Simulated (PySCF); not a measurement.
**r2SCAN/def2-SVP run of SiNH2BrClF (SMILES N[Si](F)(Cl)Br)**

What is the vertical ionisation energy of SiNH2BrClF at r2SCAN/def2-SVP? 

Program for the calculation: PySCF 2.14.0.

## 1. Starting point

SiNH2BrClF: 7 atoms, total charge 0, spin state singlet. SMILES: `N[Si](F)(Cl)Br`. The coordinates come from a PBE0-D4/def2-TZVP relaxation. This is one conformer, not always the lowest.

Bond lengths: N1–Si2 1.676 Å, Si2–F3 1.585 Å, Si2–Cl4 2.029 Å, Si2–Br5 2.194 Å, N1–H6 1.005 Å, N1–H7 1.005 Å. Angles: N1–Si2–F3 114.8°, N1–Si2–Cl4 109.0°, N1–Si2–Br5 109.5°, F3–Si2–Cl4 105.7°, F3–Si2–Br5 105.5°, Cl4–Si2–Br5 112.4°, Si2–N1–H6 122.7°, Si2–N1–H7 122.5°, H6–N1–H7 113.9°.

## 2. A single-point energy at r2SCAN/def2-SVP

calc.py

```python
from pyscf import gto, dft

mol = gto.Mole()
mol.atom = '''
N        0.804700      -0.380600       0.652300
Si      -0.391200       0.141600      -0.399500
F       -0.097000      -0.140000      -1.931600
Cl      -2.114500      -0.843600       0.018800
Br      -0.611300       2.318500      -0.235800
H        1.632600       0.156800       0.842400
H        0.838300      -1.320500       1.007800
'''
mol.verbose = 3
mol.basis = 'def2-svp'
mol.max_memory = 1860
mol.spin = 0
mol.build()

myscf = dft.RKS(mol)
myscf.xc = 'r2scan'
myscf.conv_tol = 1e-10
myscf.grids.level = 3
myscf.kernel()
if not myscf.converged:
    myscf = myscf.newton().run(myscf.mo_coeff, myscf.mo_occ)

energy = myscf.e_tot
print('Final energy', energy)
```

The run is started by

```
$ OMP_NUM_THREADS=1 python calc.py
```

Log:

```text
converged SCF energy = -3479.04470247412
Final energy -3479.0447024741165
```

Run time: 24 s. Hardware: 1 thread of Arm Neoverse V1, shared host; peak memory 0.56 GiB.

## 3. The doublet cation at the same level

job.py

```python
from pyscf import gto, dft

system = gto.Mole()
system.atom = '''
N    0.804700  -0.380600   0.652300
Si  -0.391200   0.141600  -0.399500
F   -0.097000  -0.140000  -1.931600
Cl  -2.114500  -0.843600   0.018800
Br  -0.611300   2.318500  -0.235800
H    1.632600   0.156800   0.842400
H    0.838300  -1.320500   1.007800
'''
system.spin = 1
system.charge = 1
system.max_memory = 1860
system.basis = 'def2-svp'
system.verbose = 4
system.build()

myscf = dft.UKS(system, xc='r2scan')
myscf.conv_tol = 1e-10
myscf.grids.level = 3
myscf.kernel()
if not myscf.converged:
    myscf = myscf.newton().run(myscf.mo_coeff, myscf.mo_occ)

etot = myscf.e_tot
print('Final energy', etot)
```

The run is started by

```
$ OMP_NUM_THREADS=1 python job.py
```

Log:

```text
PySCF version 2.14.0

[INPUT] num. atoms = 7
[INPUT] num. electrons = 83
[INPUT] charge = 1
[INPUT] spin (= nelec alpha-beta = 2S) = 1
[INPUT] symmetry False subgroup None
[INPUT] Mole.unit = angstrom
[INPUT] Symbol           X                Y                Z      unit          X                Y                Z       unit  Magmom
[INPUT]  1 N      0.804700000000  -0.380600000000   0.652300000000 AA    1.520662612438  -0.719229763009   1.232668351054 Bohr   0.0
[INPUT]  2 Si    -0.391200000000   0.141600000000  -0.399500000000 AA   -0.739260859930   0.267585219238  -0.754945586764 Bohr   0.0
[INPUT]  3 F     -0.097000000000  -0.140000000000  -1.931600000000 AA   -0.183303434083  -0.264561657439  -3.650194982210 Bohr   0.0
[INPUT]  4 Cl    -2.114500000000  -0.843600000000   0.018800000000 AA   -3.995825890393  -1.594172958683   0.035526851142 Bohr   0.0
[INPUT]  5 Br    -0.611300000000   2.318500000000  -0.235800000000 AA   -1.155189579947   4.381330019804  -0.445597420172 Bohr   0.0
[INPUT]  6 H      1.632600000000   0.156800000000   0.842400000000 AA    3.085166870965   0.296309056332   1.591905287334 Bohr   0.0
[INPUT]  7 H      0.838300000000  -1.320500000000   1.007800000000 AA    1.584157410223  -2.495383347488   1.904465988337 Bohr   0.0

nuclear repulsion = 531.815405611146
number of shells = 46
number of NR pGTOs = 208
number of NR cGTOs = 106
basis = def2-svp
ecp = {}

******** <class 'pyscf.dft.uks.UKS'> ********
method = UKS
initial guess = minao
damping factor = 0
level_shift factor = 0
DIIS = <class 'pyscf.scf.diis.CDIIS'>
diis_start_cycle = 1
diis_space = 8
diis_damp = 0
SCF conv_tol = 1e-10
SCF conv_tol_grad = None
SCF max_cycles = 50
direct_scf = True
direct_scf_tol = 1e-13
number electrons alpha = 42  beta = 41
XC library pyscf.dft.libxc version 7.0.0
[... 21 lines left out ...]
[... the frontier-level lines of each cycle are left out ...]
[... 74 lines left out ...]
SCF not converged.
SCF energy = -3478.66865329551 after 50 cycles  <S^2> = 0.75568209  2S+1 = 2.005674
[... 1 line left out ...]
******** <class 'pyscf.soscf.newton_ah.SecondOrderUKS'> ********
method = SecondOrderUKS
initial guess = minao
damping factor = 0
level_shift factor = 0
DIIS = <class 'pyscf.scf.diis.CDIIS'>
diis_start_cycle = 1
diis_space = 8
diis_damp = 0
SCF conv_tol = 1e-10
SCF conv_tol_grad = None
SCF max_cycles = 50
direct_scf = True
direct_scf_tol = 1e-13
number electrons alpha = 42  beta = 41
XC library pyscf.dft.libxc version 7.0.0
    S. Lehtola, C. Steigemann, M. J.T. Oliveira, and M. A.L. Marques.,  SoftwareX 7, 1–5 (2018)
XC functionals = r2scan
    J. W. Furness, A. D. Kaplan, J. Ning, J. P. Perdew, and J. Sun.,  J. Phys. Chem. Lett. 11, 8208-8215 (2020)
    J. W. Furness, A. D. Kaplan, J. Ning, J. P. Perdew, and J. Sun.,  J. Phys. Chem. Lett. 11, 9248-9248 (2020)
    J. W. Furness, A. D. Kaplan, J. Ning, J. P. Perdew, and J. Sun.,  J. Phys. Chem. Lett. 11, 8208-8215 (2020)
    J. W. Furness, A. D. Kaplan, J. Ning, J. P. Perdew, and J. Sun.,  J. Phys. Chem. Lett. 11, 9248-9248 (2020)
radial grids:
    Treutler-Ahlrichs [JCP 102, 346 (1995); DOI:10.1063/1.469408] (M4) radial grids

becke partition: Becke, JCP 88, 2547 (1988); DOI:10.1063/1.454033
pruning grids: <function nwchem_prune>
grids dens level: 3
symmetrized grids: False
atomic radii adjust function: <function treutler_atomic_radii_adjust>
small_rho_cutoff = 0
******** <class 'pyscf.dft.uks.UKS'> Newton solver flags ********
SCF tol = 1e-10
conv_tol_grad = None
max. SCF cycles = 50
direct_scf = True
direct_scf_tol = 1e-13
max_cycle_inner = 12
max_stepsize = 0.05
ah_start_tol = 1e+09
ah_level_shift = 0
ah_conv_tol = 1e-12
ah_lindep = 1e-14
ah_start_cycle = 1
ah_max_cycle = 40
ah_grad_trust_region = 2.5
kf_interval = 4
kf_trust_region = 5
canonicalization = True
Set conv_tol_grad to 1e-05
Initial guess E= -3478.66865329551  |g|= 3.55412e-05
macro= 0  E= -3478.66865329667  delta_E= -1.16506e-09  |g|= 3.55412e-05  1 KF 3 JK
macro= 1  E= -3478.66865329667  delta_E= 9.09495e-13  |g|= 3.47763e-06  1 KF 2 JK
Canonicalize SCF orbitals
macro X = 2  E=-3478.66865329667  |g|= 3.47763e-06  total 3 KF 8 JK
converged SCF energy = -3478.66865329667  <S^2> = 0.75568243  2S+1 = 2.0056744
Final energy -3478.668653296673
```

Wall time 96 s (1 thread of Arm Neoverse V1, shared host); peak memory 0.79 GiB.

## 4. Results

Level: r2SCAN/def2-SVP.

```
                                          quantity           value
                  singlet SiNH2BrClF: total energy  -3479.04470 Eh
                 singlet SiNH2BrClF: dipole moment          2.80 D
                   singlet SiNH2BrClF: HOMO energy        -7.10 eV
                   singlet SiNH2BrClF: LUMO energy         0.03 eV
                 singlet SiNH2BrClF: HOMO–LUMO gap         7.13 eV
                      doublet cation: total energy  -3478.66865 Eh
doublet cation: HOMO energy (highest over α and β)       -13.37 eV
 doublet cation: LUMO energy (lowest over α and β)       -13.18 eV
                              doublet cation: ⟨S²⟩           0.756
vertical ionisation energy (to the doublet cation)       10.233 eV
```

In words: The vertical ionisation energy comes to 10.23 eV (236 kcal/mol). The negative HOMO energy of the first species, 7.10 eV, lies 3.13 eV below that difference. Mulliken charges (doublet cation) run from -0.23 on F3 to +0.91 on Si2.
